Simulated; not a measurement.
# ScSi2: response to strain, part 2 of 2

ScSi2 is deformed so: zz strain of +1 %. What stress and forces result, by LAPW, PAW and all-electron datasets made for the crystal?

DFT PBEsol; a database cell (COD). «Crystal datasets» are all-electron PAW datasets made for this crystal. The steps go on from the part before.

## Step 5: Datasets made for this crystal

input.yaml reads:

```yaml
crystal:
  lattice:
    - [3.6599987106, 0.0, 0.0]
    - [-1.8299993553, 3.1696518612, 0.0]
    - [0.0, 0.0, 3.9087]
  atoms:
    - { symbol: Sc, position: [0.0, 0.0, 0.0] }
    - { symbol: Si, position: [0.3333333333, 0.6666666667, 0.5] }
    - { symbol: Si, position: [0.6666666667, 0.3333333333, 0.5] }
kpoints:
  mp_grid: { grid: [13, 13, 11] }
scf:
  occupations: { method: fermi_dirac, width: 0.05 }
hamiltonian:
  xc: pbesol
  pseudopotentials: { kind: all_electron, datasets: crystal }
output:
  forces: true
  stress: true
  eigenvalues: true
  efg: { contact_densities: true }
```

Launch:

```sh
$ dft run input.yaml --threads 1 --pin off --max-ram 4096MiB --backend cpu --events-out ev --progress --plain --runs-dir out
```

The log of the run:

```text
hamiltonian.pseudopotentials.datasets: crystal makes datasets for this crystal and solves the spheres of its atoms anew in each pass: cutoff 240.0 eV, the density's 960.0 eV; for an error of 0.50 meV an atom under PBE, 1.5 meV for the cell; an energy difference from a run of another recipe may be off by several times the error for the cell, under r2SCAN by more, where some 0.1 meV an atom stays at smaller errors; Si in spheres of 1.053 Å, 4 of its electrons in bands; Sc in spheres of 1.376 Å, 11 of its electrons in bands
Engine: dft
Pseudopotentials: kind: all_electron
Pseudopotential: Sc, paw, valence charge 11, recommended cutoff 240 eV (normal), Koelling and Harmon's equation, gaussian nucleus
Pseudopotential: Si, paw, valence charge 4, recommended cutoff 240 eV (normal), Koelling and Harmon's equation, gaussian nucleus
Functional definition: PBEsol
  exchange = pbesol_x
  correlation = pbesol_c
Crystal: 3 atoms, lattice volume = 45.345 Å³
Basis set: ecut = 240 eV, 393 PW (Γ), exchange–correlation on 40×40×40 points (8 copies of the dense FFT grid, shifted against one another)
Bands: 14, of which v1, the nominal top of the filled ones, is band 10 counted from 1 (9 counted from 0)
Symmetry: 24 space group operations
Space group: P6/mmm (ITA 191), of the structure as read, at distance tolerance 3.6e-5 Å
k-points: 126 of 1859
Non-local potential: Sc, projectors of the file, l = 0: 3, l = 1: 2, l = 2: 2
Non-local potential: Si, projectors of the file, l = 0: 1, l = 1: 1
PAW form: soft (Blöchl's): semilocal exchange-correlation on the pseudo side does not see the compensation charge
PAW one-centre angular grid: Sc, 590 points (default); XC on its mesh's 1957 points in the sphere
PAW one-centre angular grid: Si, 110 points (default); XC on its mesh's 1913 points in the sphere
Initial density: superposition of atomic densities (neutral atoms: chi_scale 0, normalization atom)
Initial wavefunctions: pseudopotential atomic-orbital guess
Functional: x = pbesol(κ = 0.804, μ = 0.12345679012345678), c = pbesol(β = 0.046)
iter 1 solved again at ethr=6.42e-3 eV; its pass at ethr=1.00e-1 eV (dr2=1.22e0 eV) is discarded
SCF iter   1: F=—  HF=-36528.055554 eV  |F-HF|=—  |Δ(HF+E_count)|=         —  Δρ=4.56e-2  dr2=1.69e0  ethr=6.42e-3  ⟨swp⟩=3.4  Hψ=10720  notcnv=0
preconditioner: auto → none  [metal: Δε(μ)=0.070 eV  Ē_g=8.239 eV  σ=0.050 eV  W_gap=0.33  n_scr=8 (ndim 8)  ℏωp=18.3 eV  f_vac=0.006  D(μ)=1.00/eV (n_scr^D=8)  sad-step TF]
SCF iter   2: F=—  HF=-36527.695340 eV  |F-HF|=—  |Δ(HF+E_count)|=   3.60e-1  Δρ=2.26e-2  dr2=3.30e-1  ethr=6.42e-3  ⟨swp⟩=4.1  Hψ=4549  notcnv=0  defer=2
iter 3 solved again at ethr=6.66e-5 eV; its pass at ethr=1.74e-3 eV (dr2=1.27e-2 eV) is discarded
SCF iter   3: F=—  HF=-36527.643738 eV  |F-HF|=—  |Δ(HF+E_count)|=   5.16e-2  Δρ=5.18e-3  dr2=1.52e-2  ethr=6.66e-5  ⟨swp⟩=3.7  Hψ=10155  notcnv=0  defer=31
eigensolver tolerance schedule calibrated: the retry pair's looser diagonalisation under-reported the residual by θ = 0.17 (0.12/decade); ethr = c·dr2/N_el runs at the constant in force after the calibration composes with the one it found (an armed cap, an earlier calibration), c = 7.1e-2
SCF iter   4: F=—  HF=-36527.649943 eV  |F-HF|=—  |Δ(HF+E_count)|=   6.20e-3  Δρ=1.80e-3  dr2=3.39e-3  ethr=5.68e-5  ⟨swp⟩=3.3  Hψ=4507  notcnv=0  defer=4
SCF iter   5: F=—  HF=-36527.651010 eV  |F-HF|=—  |Δ(HF+E_count)|=   1.07e-3  Δρ=1.10e-3  dr2=7.33e-4  ethr=1.26e-5  ⟨swp⟩=3.5  Hψ=5274  notcnv=0  defer=1
SCF iter   6: F=—  HF=-36527.650967 eV  |F-HF|=—  |Δ(HF+E_count)|=   4.30e-5  Δρ=4.51e-4  dr2=1.86e-4  ethr=2.74e-6  ⟨swp⟩=4.0  Hψ=4567  notcnv=0
SCF iter   7: F=—  HF=-36527.650924 eV  |F-HF|=—  |Δ(HF+E_count)|=   4.36e-5  Δρ=9.96e-5  dr2=9.30e-6  ethr=6.93e-7  ⟨swp⟩=3.8  Hψ=3392  notcnv=0
SCF iter   8: F=—  HF=-36527.650919 eV  |F-HF|=—  |Δ(HF+E_count)|=   4.23e-6  Δρ=1.55e-5  dr2=1.30e-7  ethr=3.47e-8  ⟨swp⟩=4.0  Hψ=3819  notcnv=0
SCF iter   9: F=—  HF=-36527.650919 eV  |F-HF|=—  |Δ(HF+E_count)|=   3.18e-8  Δρ=6.57e-6  dr2=3.63e-8  ethr=4.84e-10  ⟨swp⟩=4.1  Hψ=4239  notcnv=0
SCF iter  10: F=-36527.650926 eV  HF=-36527.650926 eV  |F-HF|=1.12e-8  |Δ(HF+E_count)|=   6.81e-6  Δρ=1.10e-5  dr2=1.31e-8  ethr=1.35e-10  ⟨swp⟩=4.4  Hψ=4535  notcnv=0
SCF 1 converged in 10 iterations: F = -36527.650921 eV  dr2 = 1.31e-8
  Residual-converged pass: ⟨swp⟩=4.2  Hψ=4145  notcnv=0  max |occ|·‖R‖ = 6.4e-6 eV (tolerance 6.5e-6 eV)  dr2=1.19e-8  dr2_onsite=2.70e-8  max |Δocc| = 1.4e-9
SCF converged after 10 iterations
Free energy (F): -36527.650921 eV
Harris-Foulkes:  -36527.650921 eV  (|F-HF|=1.12e-8)
Internal energy: -36527.635251 eV  (E = F + TS)
E sigma→0 (E₀):  -36527.643086 eV
Entropy (-TS):   -0.015670 eV (-5.223 meV/atom)
Past the cutoff: the bands carry plane waves up to 1.75 times it, of which those up to 1.5 times it add -0.000266 eV an atom, each by itself; the spheres take 0.000163 eV an atom off the energy for waves past 1.75 times it
By the cutoff:   a pressure is off by up to 0.006 GPa (1.2 times the spheres' own share and the shells' term, over an atom's volume, and 0.004 GPa: a bound that held against runs at twice the plane waves)
Past the cutoffs: a stress includes 0.0008 GPa for waves and charges beyond them, in addition to the slope of what the spheres take
In the spheres:  the bands' charges fall short by 4.2e-6 e at most (sound up to 1e-3)
Fermi energy:    13.660943 eV
--- Per-component energies (eV) ---
  The terms above E_closure are by the made datasets' own strengths, without shells solved beside the bands.
--- Forces (eV/Å), atoms counted from 1 ---
  atom   1  Sc    -0.00000000     0.00000000     0.00000000
  atom   2  Si    -0.00000000    -0.00000000     0.00000000
  atom   3  Si     0.00000000     0.00000000     0.00000000
  max |Σ_I F_I| component: 2.08e-17 eV/Å
--- Stress (GPa, compression-positive) ---
       33.004107       0.000000      -0.000000
        0.000000      33.004107      -0.000000
       -0.000000      -0.000000      -4.320985
  P = ⅓ Tr σ = 20.5624 GPa (205.624 kbar)
--- PAW observables at the nuclei: V_zz in 10²¹ V/m², potentials from the cell's mean, atoms counted from 1 ---
  atom   1  Sc V_zz =    -0.429672   η = 0.0000   by run symmetry: allowed
            electrostatic potential = -2370.537665 V   contact ρ = 48467.788704 e/Å³
  atom   2  Si V_zz =    +1.020272   η = 0.0000   by run symmetry: allowed
            electrostatic potential = -1362.835326 V   contact ρ = 12768.921920 e/Å³
  atom   3  Si V_zz =    +1.020272   η = 0.0000   by run symmetry: allowed
            electrostatic potential = -1362.835326 V   contact ρ = 12768.921920 e/Å³
--- Band table (eV; the first three rows and the last of 126) ---
  k-point 0: bands = ["-35.7351", "-14.5270", "-14.4547", "-14.4547", "-0.1353", "10.0411", "10.2818", "10.2818", "11.5571", "14.7772", "14.7772", "14.9045", "15.2875"]
  k-point 1: bands = ["-35.7348", "-14.5325", "-14.4543", "-14.4543", "-0.0786", "9.4231", "10.3303", "10.3303", "12.1549", "14.2223", "14.2223", "14.9706", "15.9611"]
  k-point 2: bands = ["-35.7342", "-14.5472", "-14.4532", "-14.4532", "0.0807", "8.4379", "10.4702", "10.4702", "13.0924", "13.6046", "13.6046", "15.1656", "15.5537"]
  k-point 125: bands = ["-35.7206", "-14.5554", "-14.5422", "-14.5241", "3.5887", "4.3295", "7.2448", "9.7554", "10.1905", "14.6062", "16.0913", "16.1309", "16.4386"]
```

It took 12 s on 1 thread of Arm Neoverse V2, shared host; peak memory 0.48 GiB.

This run gives: pressure 20.56 GPa; no gap; Vzz Sc1 -0.43 (η = 0.00), Si2 1.02 (η = 0.00) (10²¹ V/m²).

## Step 6: Side by side

Stress (GPa, compression positive):

```
          method     xx     yy     zz    yz    xz    xy
            LAPW  33.01  33.01  -4.32  0.00  0.00  0.00
             PAW  33.18  33.18  -4.31  0.00  0.00  0.00
crystal datasets  33.00  33.00  -4.32  0.00  0.00  0.00
```

| method | pressure (GPa) | Vzz Sc1 (10²¹ V/m²) | Vzz Si2 (10²¹ V/m²) | SCF cycles, by the record's count |
| --- | --- | --- | --- | --- |
| LAPW | 20.57 | – | – | 9 |
| PAW | 20.69 | -0.38 | 1.20 | 6 |
| crystal datasets | 20.56 | -0.43 | 1.02 | 10 |

## Step 7: Outcome

This closing draws on all 2 parts.

```
                                 quantity                                              value
                                 pressure  LAPW 20.57, PAW 20.69, crystal datasets 20.56 GPa
largest shear or deviatoric stress (LAPW)                                          24.89 GPa
```

The largest part of the stress beyond the pressure is 24.89 GPa in size, in the zz component; the atoms are carried along and not relaxed. No run of the undeformed cell stands beside it, so pressure and stress hold what the given cell had before the change, as far as its symmetry allows. PAW: stress within 0.18 GPa of LAPW. Crystal datasets: stress within 0.01 GPa of LAPW.
